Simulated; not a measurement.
# TaAl3: under pressure

The task, for TaAl3: put it under pressure.

Method: DFT LDA, scalar-relativistic, plane waves, PAW.

2 further runs of the same task are left out: 2 set aside as unsound or not needed. Runs told in other sessions of the task aren't counted.

## (1) Starting point

Symmetry: I4/mmm, No. 139, tetragonal system. The conventional cell has a = 3.797 Å, b = 3.797 Å, c = 8.444 Å, α = 90.00°, β = 90.00°, γ = 90.00°. Around Ta (site symmetry 4/mmm) lie 12 Al at 2.68 to 2.84 Å. Al (site symmetry 4/mmm) is surrounded by 4 Ta at 2.68 Å and 8 Al at 2.84 Å. Around Al (site symmetry -4m2) lie 8 Al at 2.68 to 2.84 Å and 4 Ta at 2.84 Å.

Structure file:

```cif
data_structure
_symmetry_space_group_name_H-M 'I4/mmm'
_symmetry_Int_Tables_number 139
_cell_length_a 3.7968
_cell_length_b 3.7968
_cell_length_c 8.4442
_cell_angle_alpha 90.000
_cell_angle_beta 90.000
_cell_angle_gamma 90.000
_cell_volume 121.73
loop_
_atom_site_label
_atom_site_type_symbol
_atom_site_symmetry_multiplicity
_atom_site_Wyckoff_symbol
_atom_site_fract_x
_atom_site_fract_y
_atom_site_fract_z
_atom_site_occupancy
Ta1 Ta 2 b 0.50000 0.50000 0.00000 1
Al1 Al 2 a 0.00000 0.00000 0.00000 1
Al2 Al 4 d 0.00000 0.50000 0.25000 1
```

This cell was relaxed beforehand with the same method: volume 15.22 Å³/atom, gap on the mesh none (metal).

## (2) Relaxing at 5 GPa

At a set pressure the run lowers the enthalpy E + PV, so the energy alone may rise along the way.

Input file input.yaml:

```yaml
crystal:
  lattice:
    - [-1.8984199945, 1.8984199945, 4.2220893253]
    - [1.8984199945, -1.8984199945, 4.2220893253]
    - [1.8984199945, 1.8984199945, -4.2220893253]
  atoms:
    - { symbol: Ta, position: [0.5, 0.5, 0.0] }
    - { symbol: Al, position: [0.0, 0.0, 0.0] }
    - { symbol: Al, position: [0.75, 0.25, 0.5] }
    - { symbol: Al, position: [0.25, 0.75, 0.5] }
basis:
  ecutwfc: 420
kpoints:
  mp_grid: { grid: [16, 16, 16] }
hamiltonian:
  xc: lda
scf:
  occupations: { method: fermi_dirac, width: 0.15 }
output:
  forces: true
  stress: true
  eigenvalues: true
relax:
  adjacent_minimum: "off"
  f_tol: 0.001
  max_steps: 60
  cell: { stress_tol: 0.02, p_target: 5.0 }
```

Launch:

```sh
> dft run input.yaml --threads 1 --pin off --max-ram 3072MiB --backend cpu --events-out ev --progress --plain --runs-dir out
```

Output:

```text
Warning: RAYON_NUM_THREADS=1 ignored (pool sized by the plan → 1); use --threads N
band count auto-derived: 16 (N_el = 22.0; filled up to band 11; 15 by the electrons, moments and atoms)
Engine: dft, aarch64-unknown-linux-gnu
Pseudopotentials: kind: paw
Pseudopotential: Ta, paw, valence charge 13, recommended cutoff 420 eV (normal), Ta.paw
Pseudopotential: Al, paw, valence charge 3, recommended cutoff 420 eV (normal), Al.paw
Functional definition: SPW92
  exchange = slater_x
  correlation = pw_c
Crystal: 4 atoms, lattice volume = 60.866 Å³
Basis set: ecut = 420 eV, 1203 PW (Γ)
Bands: 16, of which v1, the nominal top of the filled ones, is band 11 counted from 1 (10 counted from 0)
Symmetry: 16 space group operations
Space group: I4/mmm (ITA 139), of the structure as read, at distance tolerance 3.9e-5 Å
k-points: 349 of 4096
Non-local potential: Ta, projectors of the file, l = 0: 3, l = 1: 2, l = 2: 2, l = 3: 1
Non-local potential: Al, projectors of the file, l = 0: 2, l = 1: 2, l = 2: 1
PAW form: soft (Blöchl's): semilocal exchange-correlation on the pseudo side does not see the compensation charge
PAW frozen core: Ta, regenerated for the run's functional, and the local potential with it (the file was generated under x = pbe(κ = 0.804, μ = 0.2195149727645171), c = pbe(β = 0.06672455060314922))
PAW frozen core: Al, regenerated for the run's functional, and the local potential with it (the file was generated under x = pbe(κ = 0.804, μ = 0.2195149727645171), c = pbe(β = 0.06672455060314922))
PAW one-centre angular grid: Ta, 590 points (default); XC on 64 Gauss nodes
PAW one-centre angular grid: Al, 110 points (default); XC on 64 Gauss nodes
Initial density: superposition of atomic densities (neutral atoms: chi_scale 0, normalization atom), corrected by the library's trained network
Initial wavefunctions: pseudopotential atomic-orbital guess
Functional: x = slater, c = lda
SCF iter   1: F=—  HF=-11222.598340 eV  |F-HF|=—  |Δ(HF+E_count)|=         —  Δρ=5.51e-3  dr2=3.36e-2  ethr=1.77e-3  ⟨swp⟩=5.5  Hψ=32298  notcnv=0
preconditioner: auto → Kerker (q_TF=auto, 2.303 Å⁻¹)  [metal: Δε(μ)=0.048 eV  Ē_g=6.669 eV  σ=0.150 eV  W_gap=0.08  n_scr=10 (ndim 8)  ℏωp=17.8 eV  f_vac=0.000  D(μ)=0.67/eV (n_scr^D=0)]
SCF iter   2: F=—  HF=-11222.592065 eV  |F-HF|=—  |Δ(HF+E_count)|=   6.27e-3  Δρ=2.50e-3  dr2=4.29e-3  ethr=1.53e-4  ⟨swp⟩=1.1  Hψ=8414  notcnv=0
SCF iter   3: F=—  HF=-11222.591076 eV  |F-HF|=—  |Δ(HF+E_count)|=   9.90e-4  Δρ=8.42e-4  dr2=4.39e-4  ethr=1.95e-5  ⟨swp⟩=1.6  Hψ=6132  notcnv=0
SCF iter   4: F=—  HF=-11222.590945 eV  |F-HF|=—  |Δ(HF+E_count)|=   1.30e-4  Δρ=1.20e-4  dr2=1.26e-5  ethr=1.99e-6  ⟨swp⟩=2.4  Hψ=7927  notcnv=0
SCF iter   5: F=—  HF=-11222.590942 eV  |F-HF|=—  |Δ(HF+E_count)|=   3.23e-6  Δρ=1.72e-5  dr2=2.01e-7  ethr=5.73e-8  ⟨swp⟩=2.2  Hψ=7721  notcnv=0
SCF iter   6: F=-11222.590942 eV  HF=-11222.590942 eV  |F-HF|=3.27e-10  |Δ(HF+E_count)|=   3.43e-8  Δρ=1.82e-6  dr2=1.65e-9  ethr=4.55e-10  ⟨swp⟩=5.1  Hψ=24251  notcnv=0
SCF 1 converged in 6 iterations: F = -11222.590942 eV  dr2 = 1.65e-9
relax step   1: F+E_penalty+E_count = -11222.59094203 eV  Δ(F+E_penalty+E_count) = +0.000e0 eV  max|allowed force component| = 2.602e-17 eV/Å  Δτ_max = 0.0000 Å  P = +0.002 GPa  Ω = 60.866 Å³  (6 SCF iters, dr2 threshold 1.00e-7 eV, accepted)
Crystal: 4 atoms, lattice volume = 57.528 Å³
Basis set: ecut = 420 eV, 1097 PW (Γ)
Initial density: handed on by an earlier stage of this run
Initial wavefunctions: those handed on with the density
iter 1 solved again at ethr=3.74e-5 eV; its pass at ethr=3.10e-3 eV (dr2=8.22e-3 eV) is discarded
SCF iter   1: F=—  HF=-11222.503055 eV  |F-HF|=—  |Δ(HF+E_count)|=         —  Δρ=2.71e-3  dr2=8.26e-3  ethr=3.74e-5  ⟨swp⟩=1.0  Hψ=38981  notcnv=0
preconditioner: auto → Kerker (q_TF=auto, 2.324 Å⁻¹)  [metal: Δε(μ)=0.005 eV  Ē_g=6.981 eV  σ=0.150 eV  W_gap=0.01  n_scr=10 (ndim 8)  ℏωp=18.3 eV  f_vac=0.000  D(μ)=0.59/eV (n_scr^D=0)]
SCF iter   2: F=—  HF=-11222.500558 eV  |F-HF|=—  |Δ(HF+E_count)|=   2.50e-3  Δρ=1.41e-3  dr2=1.79e-3  ethr=3.74e-5  ⟨swp⟩=1.5  Hψ=6201  notcnv=0
SCF iter   3: F=—  HF=-11222.499606 eV  |F-HF|=—  |Δ(HF+E_count)|=   9.52e-4  Δρ=3.64e-4  dr2=9.47e-5  ethr=8.14e-6  ⟨swp⟩=2.2  Hψ=7684  notcnv=0
SCF iter   4: F=—  HF=-11222.499565 eV  |F-HF|=—  |Δ(HF+E_count)|=   4.01e-5  Δρ=8.54e-5  dr2=4.34e-6  ethr=4.30e-7  ⟨swp⟩=2.4  Hψ=7856  notcnv=0
SCF iter   5: F=-11222.499564 eV  HF=-11222.499564 eV  |F-HF|=7.25e-9  |Δ(HF+E_count)|=   1.86e-6  Δρ=5.91e-6  dr2=1.66e-8  ethr=1.82e-9  ⟨swp⟩=6.1  Hψ=25825  notcnv=0
SCF 2 converged in 5 iterations: F = -11222.499564 eV  dr2 = 1.66e-8
relax step   2: F+E_penalty+E_count = -11222.49956360 eV  Δ(F+E_penalty+E_count) = +9.138e-2 eV  max|allowed force component| = 1.214e-17 eV/Å  Δτ_max = 0.0000 Å  P = +9.108 GPa  Ω = 57.528 Å³  energy of the carried Pulay correction = +1.450e-3 eV  (5 SCF iters, dr2 threshold 4.00e-7 eV, accepted)
Crystal: 4 atoms, lattice volume = 58.988 Å³
Basis set: ecut = 420 eV, 1177 PW (Γ)
iter 1 solved again at ethr=9.59e-6 eV; its pass at ethr=3.10e-3 eV (dr2=2.11e-3 eV) is discarded
SCF iter   1: F=—  HF=-11222.564982 eV  |F-HF|=—  |Δ(HF+E_count)|=         —  Δρ=1.36e-3  dr2=1.89e-3  ethr=9.59e-6  ⟨swp⟩=1.1  Hψ=35628  notcnv=0
preconditioner: auto → Kerker (q_TF=auto, 2.315 Å⁻¹)  [metal: Δε(μ)=0.031 eV  Ē_g=6.857 eV  σ=0.150 eV  W_gap=0.05  n_scr=10 (ndim 8)  ℏωp=18.1 eV  f_vac=0.000  D(μ)=0.65/eV (n_scr^D=0)]
SCF iter   2: F=—  HF=-11222.564408 eV  |F-HF|=—  |Δ(HF+E_count)|=   5.73e-4  Δρ=7.27e-4  dr2=4.49e-4  ethr=8.60e-6  ⟨swp⟩=1.3  Hψ=5894  notcnv=0
SCF iter   3: F=—  HF=-11222.564176 eV  |F-HF|=—  |Δ(HF+E_count)|=   2.32e-4  Δρ=1.73e-4  dr2=2.47e-5  ethr=2.04e-6  ⟨swp⟩=2.1  Hψ=7986  notcnv=0
SCF iter   4: F=—  HF=-11222.564167 eV  |F-HF|=—  |Δ(HF+E_count)|=   8.70e-6  Δρ=4.29e-5  dr2=1.21e-6  ethr=1.12e-7  ⟨swp⟩=2.3  Hψ=7734  notcnv=0
SCF iter   5: F=-11222.564167 eV  HF=-11222.564167 eV  |F-HF|=5.20e-9  |Δ(HF+E_count)|=   5.16e-7  Δρ=4.13e-6  dr2=9.50e-9  ethr=1.82e-9  ⟨swp⟩=5.2  Hψ=24488  notcnv=0
SCF 3 converged in 5 iterations: F = -11222.564167 eV  dr2 = 9.50e-9
relax step   3: F+E_penalty+E_count = -11222.56416688 eV  Δ(F+E_penalty+E_count) = -6.460e-2 eV  max|allowed force component| = 1.908e-17 eV/Å  Δτ_max = 0.0000 Å  P = +4.828 GPa  Ω = 58.988 Å³  energy of the carried Pulay correction = +7.968e-4 eV  (5 SCF iters, dr2 threshold 4.00e-7 eV, accepted)
Crystal: 4 atoms, lattice volume = 58.928 Å³
iter 1 solved again at ethr=1.54e-8 eV; its pass at ethr=3.10e-3 eV (dr2=3.39e-6 eV) is discarded
SCF iter   1: F=—  HF=-11222.562385 eV  |F-HF|=—  |Δ(HF+E_count)|=         —  Δρ=7.55e-5  dr2=4.70e-6  ethr=1.54e-8  ⟨swp⟩=2.2  Hψ=33967  notcnv=0
preconditioner: auto → Kerker (q_TF=auto, 2.315 Å⁻¹)  [metal: Δε(μ)=0.034 eV  Ē_g=6.860 eV  σ=0.150 eV  W_gap=0.06  n_scr=10 (ndim 8)  ℏωp=18.1 eV  f_vac=0.000  D(μ)=0.64/eV (n_scr^D=0)]
SCF iter   2: F=—  HF=-11222.562383 eV  |F-HF|=—  |Δ(HF+E_count)|=   1.39e-6  Δρ=4.17e-5  dr2=1.40e-6  ethr=1.54e-8  ⟨swp⟩=1.4  Hψ=6240  notcnv=0
SCF iter   3: F=-11222.562383 eV  HF=-11222.562383 eV  |F-HF|=2.89e-8  |Δ(HF+E_count)|=   6.19e-7  Δρ=6.74e-6  dr2=4.10e-8  ethr=1.09e-9  ⟨swp⟩=3.1  Hψ=21787  notcnv=0
SCF 4 converged in 3 iterations: F = -11222.562383 eV  dr2 = 4.10e-8
relax step   4: F+E_penalty+E_count = -11222.56238256 eV  Δ(F+E_penalty+E_count) = +1.784e-3 eV  max|allowed force component| = 1.214e-17 eV/Å  Δτ_max = 0.0000 Å  P = +4.992 GPa  Ω = 58.928 Å³  energy of the carried Pulay correction = +8.240e-4 eV  (3 SCF iters, dr2 threshold 2.39e-7 eV, accepted)
Initial wavefunctions: pseudopotential atomic-orbital guess (no wavefunctions were taken with the density)
iter 1 solved again at ethr=7.25e-8 eV; its pass at ethr=3.10e-3 eV (dr2=1.60e-5 eV) is discarded
SCF iter   1: F=—  HF=-11222.561708 eV  |F-HF|=—  |Δ(HF+E_count)|=         —  Δρ=3.13e-5  dr2=1.16e-7  ethr=7.25e-8  ⟨swp⟩=3.0  Hψ=48000  notcnv=0
SCF iter   2: F=—  HF=-11222.561708 eV  |F-HF|=—  |Δ(HF+E_count)|=   1.54e-8  Δρ=1.66e-5  dr2=3.32e-8  ethr=5.28e-10  ⟨swp⟩=2.4  Hψ=8778  notcnv=0
SCF iter   3: F=—  HF=-11222.561708 eV  |F-HF|=—  |Δ(HF+E_count)|=   3.36e-8  Δρ=1.50e-6  dr2=1.49e-9  ethr=1.51e-10  ⟨swp⟩=2.3  Hψ=8125  notcnv=0
SCF iter   4: F=—  HF=-11222.561708 eV  |F-HF|=—  |Δ(HF+E_count)|=  4.77e-10  Δρ=4.81e-7  dr2=1.12e-10  ethr=6.76e-12  ⟨swp⟩=2.4  Hψ=8003  notcnv=0
SCF iter   5: F=-11222.561708 eV  HF=-11222.561708 eV  |F-HF|=3.64e-12  |Δ(HF+E_count)|=  3.09e-11  Δρ=4.54e-8  dr2=8.47e-13  ethr=1.00e-12  ⟨swp⟩=4.1  Hψ=24271  notcnv=0
SCF 5 converged in 5 iterations: F = -11222.561708 eV  dr2 = 8.47e-13
relax step   5: F+E_penalty+E_count = -11222.56170804 eV  Δ(F+E_penalty+E_count) = +6.745e-4 eV  max|allowed force component| = 1.388e-17 eV/Å  Δτ_max = 0.0000 Å  P = +4.967 GPa  Ω = 58.928 Å³  stress off target by 3.72e-2 GPa  SCF on the basis re-selected at this cell (its energy is not comparable with the rows above)  (5 SCF iters)
basis re-selected at this cell: Δ(F+E_penalty+E_count) = +6.745e-4 eV, ΔP = -0.025 GPa vs the last step (what re-selecting the basis moved, of the pressure what is left beyond the Pulay correction that the steps carried, after the strain that the cell walked since its last selection, with what the two solves' SCF thresholds leave and, on support functions, any second-order correction that the steps lacked; it is no measure of the basis error at this ecutwfc). This SCF's stress stands 3.72e-2 GPa from its target on what of the cell is left free (relax.cell.stress_tol is 2.00e-2 GPa) and its largest allowed force component is 1.39e-17 eV/Å (relax.f_tol is 1.00e-3 eV/Å): not within both, so this SCF does not close the relaxation
Crystal: 4 atoms, lattice volume = 58.916 Å³
iter 1 solved again at ethr=4.84e-10 eV; its pass at ethr=3.10e-3 eV (dr2=1.06e-7 eV) is discarded
SCF iter   1: F=—  HF=-11222.561340 eV  |F-HF|=—  |Δ(HF+E_count)|=         —  Δρ=9.90e-6  dr2=1.19e-7  ethr=4.84e-10  ⟨swp⟩=2.0  Hψ=33452  notcnv=0
preconditioner: auto → Kerker (q_TF=auto, 2.315 Å⁻¹)  [metal: Δε(μ)=0.034 eV  Ē_g=6.861 eV  σ=0.150 eV  W_gap=0.06  n_scr=10 (ndim 8)  ℏωp=18.1 eV  f_vac=0.000  D(μ)=0.64/eV (n_scr^D=0)]
SCF iter   2: F=—  HF=-11222.561340 eV  |F-HF|=—  |Δ(HF+E_count)|=   3.45e-8  Δρ=5.04e-6  dr2=2.39e-8  ethr=4.84e-10  ⟨swp⟩=1.9  Hψ=6341  notcnv=0
SCF iter   3: F=-11222.561340 eV  HF=-11222.561340 eV  |F-HF|=1.12e-9  |Δ(HF+E_count)|=   1.29e-8  Δρ=1.42e-6  dr2=1.63e-9  ethr=1.57e-11  ⟨swp⟩=3.2  Hψ=19670  notcnv=0
SCF 6 converged in 3 iterations: F = -11222.561340 eV  dr2 = 1.63e-9
relax step   6: F+E_penalty+E_count = -11222.56134035 eV  Δ(F+E_penalty+E_count) = +3.677e-4 eV  max|allowed force component| = 3.296e-17 eV/Å  Δτ_max = 0.0000 Å  P = +5.000 GPa  Ω = 58.916 Å³  energy of the carried Pulay correction = +5.219e-6 eV  (3 SCF iters, dr2 threshold 3.45e-9 eV, accepted)
iter 1 solved again at ethr=6.91e-8 eV; its pass at ethr=3.10e-3 eV (dr2=1.52e-5 eV) is discarded
SCF iter   1: F=—  HF=-11222.561335 eV  |F-HF|=—  |Δ(HF+E_count)|=         —  Δρ=1.52e-6  dr2=2.00e-9  ethr=6.91e-8  ⟨swp⟩=3.0  Hψ=47994  notcnv=0
eigensolver tolerance schedule: the retry pair's looser diagonalisation over-reported the residual by 7615.63 of it (diagonalisation noise at 0.20 of the residual, at the tolerance the schedule requests for it); recorded, not acted on — ethr = c·dr2/N_el stays at c = 1.0e-1
SCF iter   2: F=—  HF=-11222.561335 eV  |F-HF|=—  |Δ(HF+E_count)|=   3.01e-7  Δρ=9.32e-7  dr2=5.30e-10  ethr=9.08e-12  ⟨swp⟩=2.6  Hψ=10153  notcnv=0
SCF iter   3: F=—  HF=-11222.561335 eV  |F-HF|=—  |Δ(HF+E_count)|=  2.33e-10  Δρ=2.92e-7  dr2=8.42e-11  ethr=2.41e-12  ⟨swp⟩=1.8  Hψ=7522  notcnv=0
SCF iter   4: F=-11222.561335 eV  HF=-11222.561335 eV  |F-HF|=1.82e-12  |Δ(HF+E_count)|=  2.73e-11  Δρ=4.82e-8  dr2=1.72e-12  ethr=1.00e-12  ⟨swp⟩=4.8  Hψ=23895  notcnv=0
SCF 7 converged in 4 iterations: F = -11222.561335 eV  dr2 = 1.72e-12
relax step   7: F+E_penalty+E_count = -11222.56133470 eV  Δ(F+E_penalty+E_count) = +5.643e-6 eV  max|allowed force component| = 3.643e-17 eV/Å  Δτ_max = 0.0000 Å  P = +5.000 GPa  Ω = 58.916 Å³  stress off target by 2.52e-4 GPa  SCF on the basis re-selected at this cell (its energy is not comparable with the rows above)  (4 SCF iters)
basis re-selected at this cell: Δ(F+E_penalty+E_count) = +5.643e-6 eV, ΔP = -0.000 GPa vs the last step (what re-selecting the basis moved, of the pressure what is left beyond the Pulay correction that the steps carried, after the strain that the cell walked since its last selection, with what the two solves' SCF thresholds leave and, on support functions, any second-order correction that the steps lacked; it is no measure of the basis error at this ecutwfc). This SCF's stress stands 2.52e-4 GPa from its target on what of the cell is left free (relax.cell.stress_tol is 2.00e-2 GPa) and its largest allowed force component is 3.64e-17 eV/Å (relax.f_tol is 1.00e-3 eV/Å): within both
SCF converged after 4 iterations
Free energy (F): -11222.561335 eV
Harris-Foulkes:  -11222.561335 eV  (|F-HF|=1.82e-12)
Internal energy: -11222.509813 eV  (E = F + TS)
E sigma→0 (E₀):  -11222.535574 eV
Entropy (-TS):   -0.051522 eV (-12.880 meV/atom)
Fermi energy:    12.503968 eV
--- Per-component energies (eV) ---
  E_band       = -122.417773
  E_kinetic    = 445.298946
  E_local      = -934.314581  (includes V_loc(G=0)·N_el)
  E_nonlocal   = 55.532368
  E_hartree    = 370.373761
  E_xc         = -339.127422
  E_vxc        = -297.370578  (∫ρ·V_xc dr)
  E_paw        = -9480.697231  (= ΣΔE_a)
  E_vpaw       = -132.311542  (= ΣTr[D̂ρ^β])
  E_aug_tail   = 0.000133  (compensation charges beyond the density's cutoff)
  E_ewald      = -1340.001840
  E_core_change = 0.426052  (= ΣΔE_core)
  E_smearing   = -0.051522  (= −TS)
  E_closure    = 0.000000  (closes the sum)
  Σ components = -11222.561335   (vs F -11222.561335, Δ=0.00e0)
--- Forces (eV/Å), atoms counted from 1 ---
  atom   1  Ta     0.00000000    -0.00000000     0.00000000
  atom   2  Al     0.00000000     0.00000000     0.00000000
  atom   3  Al    -0.00000000     0.00000000    -0.00000000
  atom   4  Al     0.00000000     0.00000000     0.00000000
  max |Σ_I F_I| component: 2.08e-17 eV/Å
--- Stress (GPa, compression-positive) ---
        4.999748       0.000000       0.000000
        0.000000       4.999748       0.000000
        0.000000       0.000000       4.999989
  P = ⅓ Tr σ = 4.9998 GPa (49.998 kbar)
--- Band table (eV; the first three rows and the last of 349) ---
  k-point 0: bands = ["-54.9377", "-21.5975", "-21.5975", "-21.4237", "1.1798", "8.2908", "9.3760", "9.4101", "10.1023", "10.1023", "12.6052", "13.9274", "13.9274", "14.4811", "14.5217", "17.1858"]
  k-point 1: bands = ["-54.9376", "-21.6001", "-21.5997", "-21.4234", "1.2740", "8.3774", "9.1448", "9.3580", "9.8553", "10.3935", "12.0862", "14.0391", "14.0924", "14.4276", "14.8366", "17.3399"]
  k-point 2: bands = ["-54.9373", "-21.6073", "-21.6058", "-21.4224", "1.5536", "8.6289", "8.7621", "9.2914", "9.3177", "10.8037", "11.0884", "14.2571", "14.2787", "14.3313", "15.6917", "17.3867"]
  k-point 348: bands = ["-54.9376", "-21.5981", "-21.5981", "-21.4315", "3.4007", "3.5307", "8.8237", "11.0788", "11.1340", "11.1340", "12.3743", "12.3743", "12.8289", "15.4678", "17.9770", "18.3003"]
--- Relaxed structure (5 steps of the walk, 5 accepted, 2 SCFs on fresh bases) ---
  F+E_penalty+E_count = -11222.56133470 eV   max|allowed force component| = 3.643e-17 eV/Å   (the final SCF, on the basis selected at the relaxed cell)
  cell:  # Å, volume = 58.9161 Å³
    - [-1.8783628976549065, 1.8783628976549065, 4.174602843228389]
    - [1.8783628976549065, -1.8783628976549065, 4.174602843228389]
    - [1.8783628976549065, 1.8783628976549065, -4.174602843228389]
  atoms:
    - { symbol: Ta, position: [0.5, 0.5, -5.0304836165569996e-33] }
    - { symbol: Al, position: [-2.7821224737096262e-34, 4.542446495524666e-33, 4.8983307078951244e-33] }
    - { symbol: Al, position: [0.7499999999999999, 0.25000000000000006, 0.49999999999999994] }
    - { symbol: Al, position: [0.25000000000000006, 0.7499999999999999, 0.49999999999999994] }
```

Run time: 2.5 min. Hardware: 1 thread of Arm Neoverse V1, shared host; peak memory 0.55 GiB.

The steps of the relaxation:

```
step  energy from step 1 (eV/cell)  largest force component (eV/Å)  pressure (GPa)  volume (Å³)
   1                        0.0000                          0.0000            0.00        60.87
   2                        0.0914                          0.0000            9.11        57.53
   3                        0.0268                          0.0000            4.83        58.99
   4                        0.0286                          0.0000            4.99        58.93
   5                        0.0292                          0.0000            4.97        58.93
   6                        0.0296                          0.0000            5.00        58.92
   7                        0.0296                          0.0000            5.00        58.92
```

Step 1 is the start. Steps 5, 7 each repeat the geometry before them on a plane-wave basis chosen anew, so the energy can jump there without any move.

Lengths and angles in the start's conventional setting:

«Before» is this run's own start.

|  | before | after | change |
| --- | --- | --- | --- |
| a (Å) | 3.797 | 3.757 | -1.1 % |
| b (Å) | 3.797 | 3.757 | -1.1 % |
| c (Å) | 8.444 | 8.349 | -1.1 % |
| volume (Å³/atom) | 15.22 | 14.73 | -3.2 % |
| shortest distance (Å) | 2.685 | 2.656 | -1.1 % |
| space group (0.01 Å) | I4/mmm | I4/mmm | same |

The run keeps the 16 symmetry operations of the start, so it could not have lowered the symmetry.

## (3) Phonons at Γ at 5 GPa

Input file input.yaml:

```yaml
crystal:
  lattice:
    - [-1.8783628977, 1.8783628977, 4.1746028432]
    - [1.8783628977, -1.8783628977, 4.1746028432]
    - [1.8783628977, 1.8783628977, -4.1746028432]
  atoms:
    - { symbol: Ta, position: [0.5, 0.5, 0.0] }
    - { symbol: Al, position: [0.0, 0.0, 0.0] }
    - { symbol: Al, position: [0.75, 0.25, 0.5] }
    - { symbol: Al, position: [0.25, 0.75, 0.5] }
basis:
  ecutwfc: 420
kpoints:
  mp_grid: { grid: [16, 16, 16] }
hamiltonian:
  xc: lda
scf:
  occupations: { method: fermi_dirac, width: 0.15 }
output:
  eigenvalues: true
phonons:
  method: dfpt
  eigenvectors: true
```

Launch:

```sh
> dft run input.yaml --threads 1 --pin off --max-ram 3072MiB --backend cpu --events-out ev --progress --plain --runs-dir out
```

Output, shortened:

```text
Warning: RAYON_NUM_THREADS=1 ignored (pool sized by the plan → 1); use --threads N
band count auto-derived: 16 (N_el = 22.0; filled up to band 11; 15 by the electrons, moments and atoms)
zone centre: on kpoints.mp_grid the ground state, and the responses unless they are solved on pairs of k-points, stand on 621 of the mesh's 4096 k-points, reduced under 4 symmetry operations, with k and −k counted as one. Each operation leaves every solved displacement unchanged or reverses it
[...]
  k mesh reduced under 4 symmetry operations, with k and −k counted as one. Each operation leaves every solved displacement unchanged or reverses it
  ASR residual: 5.632e-4 → 0.000e0 eV/Å²; symmetrization residual: 2.992e-6 eV/Å²
  ASR residual per site (eV/Å²): 5.63e-4 4.36e-6 1.23e-5 1.23e-5
  Γ frequencies (cm⁻¹): 0.00 0.00 0.00 172.12 221.86 221.86 304.49 336.56 356.39 356.39 382.49 382.49
  non-analytic LO–TO correction: not included (Born effective charges unavailable; polar crystals: no LO–TO splitting at Γ)
```

Run time: 7.6 min. Hardware: 1 thread of Arm Neoverse V1, shared host; peak memory 2 GiB.

Optical levels at the zone centre, without the three acoustic modes (i: imaginary):

```csv
cm⁻¹,modes
172,1
222,2
304,1
337,1
356,2
382,2
```

[end of part 1 of 4]
